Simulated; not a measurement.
Working through the band gap under exact exchange of LuAgO₂, space group R-3m

Computed with the DFT code, driven from Python.

Run as a notebook:

```python
import dft as az
from ase import Atoms
import numpy as np
```

```python
config = {
    'scf_tol': 1.0,
    'occupations': 'fermi_dirac',
    'sigma': 0.05,
    'cutoff_ev': 450,
}
```

```python
def count_gap(report):
    # lowest empty less highest filled band, counting bands; zero where they overlap
    return max(report.get('gap_by_band_count_ev') or 0.0, 0.0)
```

```python
atoms = Atoms(
    ['Lu', 'Ag', 'O', 'O'],
    scaled_positions=[
        (0.5, 0.5, 0.5),
        (0.0, 0.0, 0.0),
        (0.8889, 0.8889, 0.8889),
        (0.1111, 0.1111, 0.1111),
    ],
    cell=[
        (1.686802, 0.973876, 6.196631),
        (-1.686802, 0.973876, 6.196631),
        (0.0, -1.947751, 6.196631),
    ],
    pbc=True,
)
xtal = az.Crystal.from_ase(atoms)
```

```python
xtal.resolved().tree()['lattice']
```

    ((1.686802, 0.973876, 6.196631), (-1.686802, 0.973876, 6.196631), (0.0, -1.947751, 6.196631))

```python
calculation = xtal.calculation()
calculation = calculation.kpoints(4)
calculation = calculation.scf(tolerance=config['scf_tol'])
calculation = calculation.occupations(config['occupations'], width=config['sigma'])
calculation = calculation.basis(config['cutoff_ev'])
calculation = calculation.band_table()
rows = []
for value in ['lda', 'hse06', 'r2scanh']:
    r = calculation.functional(value).run().report
    width = r['fermi_energy_ev'] - min(e for e in r['eigenvalues_ev'][0] if e > r['fermi_energy_ev'] - 10)
    rows.append((value, count_gap(r), width, r.get('hybrid', {}).get('n_outer', 0), r['n_iterations']))
print('    functional  gap by band count eV  E_F less lowest level within 10 eV (first k)  exchange loops      iterations')
for row in rows:
    print(f'{str(row[0]):>14s}  {row[1]:20.3f}  {row[2]:44.3f}  {row[3]:14d}  {row[4]:14d}')
```

    DeckWarning: basis.ecutwfc = 450 eV is below the records' recommended 500 eV, and the density's cutoff is lower with it unless basis.ecutrho_ratio is high enough to keep the records' density cutoff: compare with a run at a higher cutoff
        functional  gap by band count eV  E_F less lowest level within 10 eV (first k)  exchange loops      iterations
               lda                 2.073                                         6.945               0               6
             hse06                 3.532                                         7.896               3              21
           r2scanh                 3.311                                         7.646               2              14

The input holds a mistake (the SCF tolerance is far too loose), so what it prints is no property of LuAgO2. The computed bands are complete only to about 5.3 eV above the Fermi level. The k-point mesh is coarse, and energy and stress weren't tested for convergence. In a crystal with a gap the Fermi level's place inside it depends on smearing and mesh. The structure comes from a database of computed cells and needn't be a stable or known phase. Levels are Kohn-Sham eigenvalues on this mesh, without spin-orbit coupling. Warnings are shown shortened and without file and line. Gaps are read on a coarse mesh, so the true band edges can lie between its points. Spin-orbit coupling is left out, which matters for heavy elements. Wall time of the script: 61 s on 1 thread of Arm Neoverse V2, on a shared host, peak memory 1.5 GiB.
